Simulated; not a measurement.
**CHGa2 (sextet): wave-function methods side by side, cc-pVDZ**

Aim: climb from Hartree-Fock through coupled cluster and multireference methods for CHGa2 (sextet) at one geometry and basis, and see what each rung misses.

Program: an electronic-structure code, Gaussian basis. Level of theory: cc-pVDZ, core rule «outside noble gas», up to 29 orbitals frozen. These are calculated values, not measurements.

Plan: UHF; CCSD(T) on ROHF; CCSD(T) on UHF; BCCD(T) on ROHF; CISD as a restricted active space (open shells left free, so some higher excitations enter); CCSDT(Q) on ROHF; CCSDT(Q) on UHF; CASSCF and NEVPT2, 11 electrons in 11 orbitals.

33 further runs of the same task are left out: 2 for a known fault of the program, 20 that didn't finish, 11 set aside as unsound or not needed. Runs told in other sessions of the task aren't counted.

## 1. The geometry

The geometry is a PBE0/def2-TZVP stationary point (not a proven minimum) of the parent state, kept for this charge and spin. No spin-orbit coupling is included. The filled d shell of Ga may be among the frozen orbitals whatever the setting's name suggests.

4 atoms, charge 0, spin multiplicity 6.

Atoms are counted from 1 here; the program's logs count them from 0.

Bond lengths: C1–Ga2 1.972 Å, Ga2–Ga3 2.656 Å, Ga2–H4 1.985 Å, Ga3–H4 1.826 Å. Angles: C1–Ga2–Ga3 152.3°, C1–Ga2–H4 108.9°, Ga3–Ga2–H4 43.4°, Ga2–Ga3–H4 48.3°, Ga2–H4–Ga3 88.3°.

In the tables R marks a restricted open-shell determinant and U an unrestricted one; 'frontier' is the active space of 11 electrons in 11 orbitals; energies count from the table's Hartree-Fock row.

## 2. UHF

Contents of in.yaml:

```yaml
crystal:
  periodic: [false, false, false]
  atoms:
    - {symbol: C, position_ang: [0.000000, 0.562501, 2.898860]}
    - {symbol: Ga, position_ang: [0.000000, -0.184109, 1.073946]}
    - {symbol: Ga, position_ang: [0.000000, 0.068259, -1.569961]}
    - {symbol: H, position_ang: [0.000000, 1.310927, -0.231782]}
basis:
  gaussian: {orbitals: cc-pVDZ}
magnetization: {spin_polarized: true, initial_magnetization: 5}
hamiltonian: {xc: hf}
output: {orbitals: {seedname: orbitals}}
```

Run with:

```bash
$ dft run in.yaml --threads 1 --pin off --events-out ev --progress --plain --max-ram 2393MiB
```

What it wrote:

```text
Functional definition: HF
  name "HF"
  cite "Fock, Z. Phys. 61, 126 (1930) doi:10.1007/BF01340294"
  parent pbe
  exchange = exact_x
  correlation = 0
823 factors; integrals over basis functions are off by at most 1.0e-3 eV
mean field evaluation 1: about -105704.7571 eV, gradient 1.1e1 eV
mean field evaluation 2: about -105704.7643 eV, gradient 1.1e1 eV
mean field evaluation 4: about -105706.4210 eV, gradient 2.3e0 eV
mean field evaluation 8: about -105706.6858 eV, gradient 2.9e-1 eV
mean field evaluation 16: about -105707.0367 eV, gradient 6.4e-1 eV
mean field evaluation 32: about -105707.0527 eV, gradient 2.3e-1 eV
mean field evaluation 64: about -105706.0959 eV, gradient 4.4e0 eV
mean field evaluation 96: about -105706.0797 eV, gradient 5.2e0 eV
mean field evaluation 128: about -105706.9998 eV, gradient 4.8e-1 eV
mean field evaluation 160: about -105706.9351 eV, gradient 1.3e0 eV
mean field -105707.06267706 eV, -3884.6629025613 hartree, gradient 2.2e-5 eV, S^2 8.770650; 6 other end points of the search recorded, 0 dependent functions left out
reference -105707.06267706 eV, -3884.6629025613 hartree; 37, 32 occupied and 36, 41 virtual orbitals, 823 factors
Total energy: -105707.06267706 eV, -3884.6629025613 hartree
```

Run time: 14 s. Hardware: 1 thread of Arm Neoverse V1, shared host.

From the report: ⟨S²⟩ of the determinant 8.771 (pure sextet: 8.75).

## 3. CCSD(T) on ROHF

in.yaml, as its differences from that of step 2:

```diff
@@ -9,4 +9,3 @@
   gaussian: {orbitals: cc-pVDZ}
-magnetization: {spin_polarized: true, initial_magnetization: 5}
-hamiltonian: {xc: hf}
-output: {orbitals: {seedname: orbitals}}
+magnetization: {spin_polarized: false, initial_magnetization: 5}
+correlation: {method: ccsd_t, electrons: outside_noble_gas}
```

Launched as before.

What it wrote:

```text
Functional definition: HF
  name "HF"
  cite "Fock, Z. Phys. 61, 126 (1930) doi:10.1007/BF01340294"
  parent pbe
  exchange = exact_x
  correlation = 0
823 factors; integrals over basis functions are off by at most 1.0e-3 eV
mean field evaluation 1: about -105704.6683 eV, gradient 1.1e1 eV
mean field evaluation 2: about -105704.6751 eV, gradient 1.1e1 eV
mean field evaluation 4: about -105705.9218 eV, gradient 3.6e0 eV
mean field evaluation 8: about -105706.3453 eV, gradient 3.8e-1 eV
mean field evaluation 16: about -105706.5438 eV, gradient 1.9e0 eV
mean field evaluation 32: about -105706.3498 eV, gradient 2.4e-1 eV
mean field evaluation 64: about -105706.7196 eV, gradient 4.2e-3 eV
mean field evaluation 96: about -105706.7196 eV, gradient 9.5e-4 eV
mean field evaluation 128: about -105706.9397 eV, gradient 7.5e-2 eV
mean field evaluation 160: about -105705.5924 eV, gradient 1.3e-1 eV
mean field evaluation 192: about -105704.1924 eV, gradient 1.2e-2 eV
mean field evaluation 224: about -105703.5909 eV, gradient 3.0e0 eV
mean field evaluation 256: about -105699.5499 eV, gradient 9.8e-4 eV
mean field evaluation 288: about -105703.4376 eV, gradient 3.3e-3 eV
mean field evaluation 320: about -105702.2117 eV, gradient 6.1e0 eV
mean field evaluation 352: about -105705.3569 eV, gradient 2.5e0 eV
mean field evaluation 384: about -105704.1970 eV, gradient 1.2e0 eV
mean field evaluation 416: about -105702.5437 eV, gradient 4.7e0 eV
mean field evaluation 448: about -105703.2590 eV, gradient 1.6e0 eV
mean field evaluation 480: about -105706.3862 eV, gradient 8.3e-4 eV
mean field evaluation 512: about -105705.0349 eV, gradient 1.3e0 eV
mean field evaluation 544: about -105704.1930 eV, gradient 9.0e-2 eV
mean field evaluation 576: about -105703.1161 eV, gradient 2.6e0 eV
mean field evaluation 608: about -105706.7199 eV, gradient 5.6e-2 eV
mean field evaluation 640: about -105704.9817 eV, gradient 7.8e-1 eV
mean field evaluation 672: about -105702.5601 eV, gradient 1.9e-1 eV
mean field evaluation 704: about -105704.1917 eV, gradient 1.8e-1 eV
mean field evaluation 736: about -105703.7418 eV, gradient 2.4e-1 eV
mean field evaluation 768: about -105703.7653 eV, gradient 1.9e-1 eV
mean field evaluation 800: about -105706.3862 eV, gradient 2.7e-4 eV
mean field -105706.94001217 eV, -3884.6583947099 hartree, gradient 1.6e-6 eV, S^2 8.750000; 17 other end points of the search recorded, 0 dependent functions left out
mean field evaluation 832: about -105707.0627 eV, gradient 1.7e-2 eV
mean field evaluation 864: about -105704.6417 eV, gradient 8.1e-2 eV
determinant -105706.94001217 eV, -3884.6583947099 hartree, with singles and doubles -105712.17492278 eV, -3884.8507741264 hartree
determinant -105706.71956994 eV, -3884.6502936072 hartree, with singles and doubles -105712.07775987 eV, -3884.8472034552 hartree
determinant -105706.38619761 eV, -3884.6380424002 hartree, with singles and doubles -105711.93053876 eV, -3884.8417931792 hartree
determinant -105706.34575822 eV, -3884.6365562799 hartree, with singles and doubles -105712.18664778 eV, -3884.8512050123 hartree
determinant -105705.59199252 eV, -3884.6088559015 hartree, with singles and doubles -105710.79727578 eV, -3884.8001465329 hartree
determinant -105705.06207294 eV, -3884.5893817162 hartree, with singles and doubles -105710.30206025 eV, -3884.7819476981 hartree
determinant -105704.19238495 eV, -3884.5574212718 hartree, with singles and doubles -105709.67074089 eV, -3884.7587471393 hartree
determinant -105703.74152537 eV, -3884.5408524880 hartree, with singles and doubles -105709.61569906 eV, -3884.7567243894 hartree
determinant -105706.94001217 eV, -3884.6583947099 hartree, with singles and doubles -105712.19503214 eV, -3884.8515131318 hartree
determinant -105706.71956994 eV, -3884.6502936072 hartree, with singles and doubles -105712.18092133 eV, -3884.8509945690 hartree
determinant -105706.38619761 eV, -3884.6380424002 hartree, with singles and doubles -105711.91164590 eV, -3884.8410988796 hartree
determinant -105706.34575822 eV, -3884.6365562799 hartree, with singles and doubles -105712.19429688 eV, -3884.8514861116 hartree
mean field evaluation 896: about -105706.3458 eV, gradient 3.6e-6 eV
29 core orbitals not correlated: weight in the atoms' cores, before any rotation towards them, 0.996 or more for the frozen orbitals, at most 0.006 for the correlated occupied ones
reference -105706.34575822 eV, -3884.6365562799 hartree; 8, 3 occupied and 36, 41 virtual orbitals, 823 factors
second order -4.52862775 eV of doubles, -0.15246229 eV of singles
cycle   1  -5.84853618 eV  change    2.5e-6 eV  update   3.0e-6
perturbative correction -0.28546251 eV, -0.0104905537 hartree
Total energy: -105712.47975691 eV, -3884.8619765739 hartree
```

Run time: 64 s. Hardware: 1 thread of Arm Neoverse V1, shared host.

From the report: correlation -6.1340 eV; T1 0.056; largest double amplitude 0.13.

## 4. CCSD(T) on UHF

in.yaml, as its differences from that of step 3:

```diff
@@ -9,3 +9,3 @@
   gaussian: {orbitals: cc-pVDZ}
-magnetization: {spin_polarized: false, initial_magnetization: 5}
+magnetization: {spin_polarized: true, initial_magnetization: 5}
 correlation: {method: ccsd_t, electrons: outside_noble_gas}
```

The command is unchanged.

What it wrote:

```text
Functional definition: HF
  name "HF"
  cite "Fock, Z. Phys. 61, 126 (1930) doi:10.1007/BF01340294"
  parent pbe
  exchange = exact_x
  correlation = 0
823 factors; integrals over basis functions are off by at most 1.0e-3 eV
mean field evaluation 1: about -105704.7571 eV, gradient 1.1e1 eV
mean field evaluation 2: about -105704.7643 eV, gradient 1.1e1 eV
mean field evaluation 4: about -105706.4210 eV, gradient 2.3e0 eV
mean field evaluation 8: about -105706.6858 eV, gradient 2.9e-1 eV
mean field evaluation 16: about -105707.0367 eV, gradient 6.4e-1 eV
mean field evaluation 32: about -105706.6932 eV, gradient 2.8e-1 eV
mean field evaluation 64: about -105707.0622 eV, gradient 1.2e-1 eV
mean field evaluation 96: about -105706.8257 eV, gradient 1.9e0 eV
mean field evaluation 128: about -105706.7774 eV, gradient 2.3e0 eV
mean field evaluation 160: about -105703.6461 eV, gradient 4.2e-1 eV
mean field evaluation 192: about -105705.7707 eV, gradient 9.3e-4 eV
mean field evaluation 224: about -105705.2074 eV, gradient 1.3e-1 eV
mean field evaluation 256: about -105704.3678 eV, gradient 2.2e-1 eV
mean field evaluation 288: about -105704.5446 eV, gradient 5.0e0 eV
mean field evaluation 320: about -105703.7525 eV, gradient 6.0e-2 eV
mean field evaluation 352: about -105703.6561 eV, gradient 2.6e-4 eV
mean field evaluation 384: about -105707.0627 eV, gradient 1.2e-2 eV
mean field evaluation 416: about -105705.5997 eV, gradient 7.6e-1 eV
mean field evaluation 448: about -105704.3881 eV, gradient 1.0e-1 eV
mean field evaluation 480: about -105704.3882 eV, gradient 5.3e-2 eV
mean field evaluation 512: about -105703.9339 eV, gradient 8.2e-1 eV
mean field evaluation 544: about -105704.0811 eV, gradient 6.4e-1 eV
mean field evaluation 576: about -105704.6339 eV, gradient 3.0e-2 eV
mean field -105707.06267706 eV, -3884.6629025613 hartree, gradient 1.9e-6 eV, S^2 8.770650; 24 other end points of the search recorded, 0 dependent functions left out
determinant -105707.06267706 eV, -3884.6629025613 hartree, with singles and doubles -105712.19394190 eV, -3884.8514730661 hartree
determinant -105706.98167449 eV, -3884.6599257718 hartree, with singles and doubles -105712.14607992 eV, -3884.8497141709 hartree
determinant -105706.68058515 eV, -3884.6488609427 hartree, with singles and doubles -105712.20433535 eV, -3884.8518550186 hartree
determinant -105706.66294582 eV, -3884.6482127095 hartree, with singles and doubles -105711.93159203 eV, -3884.8418318865 hartree
determinant -105705.77074221 eV, -3884.6154248315 hartree, with singles and doubles -105710.83038970 eV, -3884.8013634471 hartree
determinant -105705.19815025 eV, -3884.5943824650 hartree, with singles and doubles -105710.50225679 eV, -3884.7893047850 hartree
determinant -105704.64195266 eV, -3884.5739425806 hartree, with singles and doubles -105709.72352312 eV, -3884.7606868504 hartree
determinant -105704.38824139 eV, -3884.5646188633 hartree, with singles and doubles -105709.70266799 eV, -3884.7599204388 hartree
determinant -105703.94089805 eV, -3884.5481792988 hartree, with singles and doubles -105709.46911698 eV, -3884.7513375973 hartree
determinant -105703.79669994 eV, -3884.5428801162 hartree, with singles and doubles -105709.02030596 eV, -3884.7348440967 hartree
determinant -105703.75298711 eV, -3884.5412736992 hartree, with singles and doubles -105708.67647275 eV, -3884.7222084592 hartree
determinant -105703.65611473 eV, -3884.5377137050 hartree, with singles and doubles -105708.76326142 eV, -3884.7253978840 hartree
determinant -105703.58600790 eV, -3884.5351373263 hartree, with singles and doubles -105709.16126546 eV, -3884.7400242627 hartree
determinant -105707.06267706 eV, -3884.6629025613 hartree, with singles and doubles -105712.21246929 eV, -3884.8521539352 hartree
determinant -105706.98167449 eV, -3884.6599257718 hartree, with singles and doubles -105712.19169765 eV, -3884.8513905917 hartree
determinant -105706.68058515 eV, -3884.6488609427 hartree, with singles and doubles -105712.21089841 eV, -3884.8520962065 hartree
determinant -105706.66294582 eV, -3884.6482127095 hartree, with singles and doubles -105711.93619268 eV, -3884.8420009573 hartree
29 core orbitals not correlated: weight in the atoms' cores, before any rotation towards them, 0.995 or more for the frozen orbitals, at most 0.006 for the correlated occupied ones
reference -105706.68058515 eV, -3884.6488609427 hartree; 8, 3 occupied and 36, 41 virtual orbitals, 823 factors
second order -4.26873042 eV of doubles, -0.00000000 eV of singles
cycle   1  -5.53031575 eV  change   -2.5e-6 eV  update   4.5e-6
perturbative correction -0.27397847 eV, -0.0100685231 hartree
Total energy: -105712.48487937 eV, -3884.8621648210 hartree
```

It took 75 s on 1 thread of Arm Neoverse V1, shared host.

From the report: ⟨S²⟩ of the determinant 8.832 (pure sextet: 8.75); correlation -5.8043 eV; T1 0.052; largest double amplitude 0.12.

## 5. BCCD(T) on ROHF

in.yaml, as its differences from that of step 4:

```diff
@@ -9,3 +9,3 @@
   gaussian: {orbitals: cc-pVDZ}
-magnetization: {spin_polarized: true, initial_magnetization: 5}
-correlation: {method: ccsd_t, electrons: outside_noble_gas}
+magnetization: {spin_polarized: false, initial_magnetization: 5}
+correlation: {method: bccd_t, electrons: outside_noble_gas}
```

The command is unchanged.

What it wrote:

```text
Functional definition: HF
  name "HF"
  cite "Fock, Z. Phys. 61, 126 (1930) doi:10.1007/BF01340294"
  parent pbe
  exchange = exact_x
  correlation = 0
823 factors; integrals over basis functions are off by at most 1.0e-3 eV
mean field evaluation 1: about -105704.6683 eV, gradient 1.1e1 eV
mean field evaluation 2: about -105704.6751 eV, gradient 1.1e1 eV
mean field evaluation 4: about -105705.9218 eV, gradient 3.6e0 eV
mean field evaluation 8: about -105706.3453 eV, gradient 3.8e-1 eV
mean field evaluation 16: about -105706.5438 eV, gradient 1.9e0 eV
mean field evaluation 32: about -105706.3498 eV, gradient 2.4e-1 eV
mean field evaluation 64: about -105706.7196 eV, gradient 4.2e-3 eV
mean field evaluation 96: about -105706.7196 eV, gradient 9.5e-4 eV
mean field evaluation 128: about -105706.9397 eV, gradient 7.5e-2 eV
mean field evaluation 160: about -105705.5924 eV, gradient 1.3e-1 eV
mean field evaluation 192: about -105704.1924 eV, gradient 1.2e-2 eV
mean field evaluation 224: about -105703.5909 eV, gradient 3.0e0 eV
mean field evaluation 256: about -105699.5499 eV, gradient 9.8e-4 eV
mean field evaluation 288: about -105703.4376 eV, gradient 3.3e-3 eV
mean field evaluation 320: about -105702.2117 eV, gradient 6.1e0 eV
mean field evaluation 352: about -105705.3569 eV, gradient 2.5e0 eV
mean field evaluation 384: about -105704.1970 eV, gradient 1.2e0 eV
mean field evaluation 416: about -105702.5437 eV, gradient 4.7e0 eV
mean field evaluation 448: about -105703.2590 eV, gradient 1.6e0 eV
mean field evaluation 480: about -105706.3862 eV, gradient 8.3e-4 eV
mean field evaluation 512: about -105705.0349 eV, gradient 1.3e0 eV
mean field evaluation 544: about -105704.1930 eV, gradient 9.0e-2 eV
mean field evaluation 576: about -105703.1161 eV, gradient 2.6e0 eV
mean field evaluation 608: about -105706.7199 eV, gradient 5.6e-2 eV
mean field evaluation 640: about -105704.9817 eV, gradient 7.8e-1 eV
mean field evaluation 672: about -105702.5601 eV, gradient 1.9e-1 eV
mean field evaluation 704: about -105704.1917 eV, gradient 1.8e-1 eV
mean field evaluation 736: about -105703.7418 eV, gradient 2.4e-1 eV
mean field evaluation 768: about -105703.7653 eV, gradient 1.9e-1 eV
mean field evaluation 800: about -105706.3862 eV, gradient 2.7e-4 eV
mean field -105706.94001217 eV, -3884.6583947099 hartree, gradient 1.6e-6 eV, S^2 8.750000; 17 other end points of the search recorded, 0 dependent functions left out
[... 2 lines left out ...]
determinant -105706.94001217 eV, -3884.6583947099 hartree, with singles and doubles -105712.17492278 eV, -3884.8507741264 hartree
determinant -105706.71956994 eV, -3884.6502936072 hartree, with singles and doubles -105712.07775987 eV, -3884.8472034552 hartree
determinant -105706.38619761 eV, -3884.6380424002 hartree, with singles and doubles -105711.93053876 eV, -3884.8417931792 hartree
determinant -105706.34575822 eV, -3884.6365562799 hartree, with singles and doubles -105712.18664778 eV, -3884.8512050123 hartree
determinant -105705.59199252 eV, -3884.6088559015 hartree, with singles and doubles -105710.79727578 eV, -3884.8001465329 hartree
determinant -105705.06207294 eV, -3884.5893817162 hartree, with singles and doubles -105710.30206025 eV, -3884.7819476981 hartree
determinant -105704.19238495 eV, -3884.5574212718 hartree, with singles and doubles -105709.67074089 eV, -3884.7587471393 hartree
determinant -105703.74152537 eV, -3884.5408524880 hartree, with singles and doubles -105709.61569906 eV, -3884.7567243894 hartree
determinant -105706.94001217 eV, -3884.6583947099 hartree, with singles and doubles -105712.19503214 eV, -3884.8515131318 hartree
determinant -105706.71956994 eV, -3884.6502936072 hartree, with singles and doubles -105712.18092133 eV, -3884.8509945690 hartree
determinant -105706.38619761 eV, -3884.6380424002 hartree, with singles and doubles -105711.91164590 eV, -3884.8410988796 hartree
determinant -105706.34575822 eV, -3884.6365562799 hartree, with singles and doubles -105712.19429688 eV, -3884.8514861116 hartree
[... 1 line left out ...]
29 core orbitals not correlated: weight in the atoms' cores, before any rotation towards them, 0.996 or more for the frozen orbitals, at most 0.006 for the correlated occupied ones
[... 1 line left out ...]
second order -4.52862775 eV of doubles, -0.15246229 eV of singles
[... 326 lines left out ...]
the amplitudes didn't converge, or were refused; trying again from first-order amplitudes
[... 323 lines left out ...]
Error: not converged in 300 cycles: update norm 9.918e-3, energy change 4.206e-2 eV, smallest ratio of the change in the update to the step in singles and doubles: 1.3e-4
```

It took 1.8 min on 1 thread of Arm Neoverse V1, shared host.

The run did not converge; it gives no energy for the table.

## 6. CISD as a restricted active space (open shells left free, so some higher excitations enter)

in.yaml, as its differences from that of step 5:

```diff
@@ -10,2 +10,2 @@
 magnetization: {spin_polarized: false, initial_magnetization: 5}
-correlation: {method: bccd_t, electrons: outside_noble_gas}
+correlation: {active_space: {ras: {orbitals: [3, 5, 36], electrons: 11, max_holes: 2, max_particles: 2}, fixed_orbitals: true}}
```

Launched as before.

What it wrote:

```text
Functional definition: HF
  name "HF"
  cite "Fock, Z. Phys. 61, 126 (1930) doi:10.1007/BF01340294"
  parent pbe
  exchange = exact_x
  correlation = 0
823 factors; integrals over basis functions are off by at most 1.0e-3 eV
mean field evaluation 1: about -105704.6683 eV, gradient 1.1e1 eV
mean field evaluation 2: about -105704.6751 eV, gradient 1.1e1 eV
mean field evaluation 4: about -105705.9218 eV, gradient 3.6e0 eV
mean field evaluation 8: about -105706.3453 eV, gradient 3.8e-1 eV
mean field evaluation 16: about -105706.5438 eV, gradient 1.9e0 eV
mean field evaluation 32: about -105706.7196 eV, gradient 3.2e-5 eV
mean field evaluation 64: about -105706.9356 eV, gradient 3.2e-1 eV
mean field evaluation 96: about -105706.3370 eV, gradient 3.8e-1 eV
mean field evaluation 128: about -105706.7189 eV, gradient 1.1e-1 eV
mean field -105706.94001217 eV, -3884.6583947099 hartree, gradient 1.6e-6 eV, S^2 8.750000; 13 other end points of the search recorded, 0 dependent functions left out
reference -105706.94001217 eV, -3884.6583947099 hartree; 37, 32 occupied and 36, 41 virtual orbitals, 823 factors
state -105711.77332517 eV, -3884.8360156865 hartree
Total energy: -105711.77332517 eV, -3884.8360156865 hartree
```

Wall time 33 s (1 thread of Arm Neoverse V1, shared host).

From the report: 294,354 determinants.

(Part 1 of 2 ends here.)
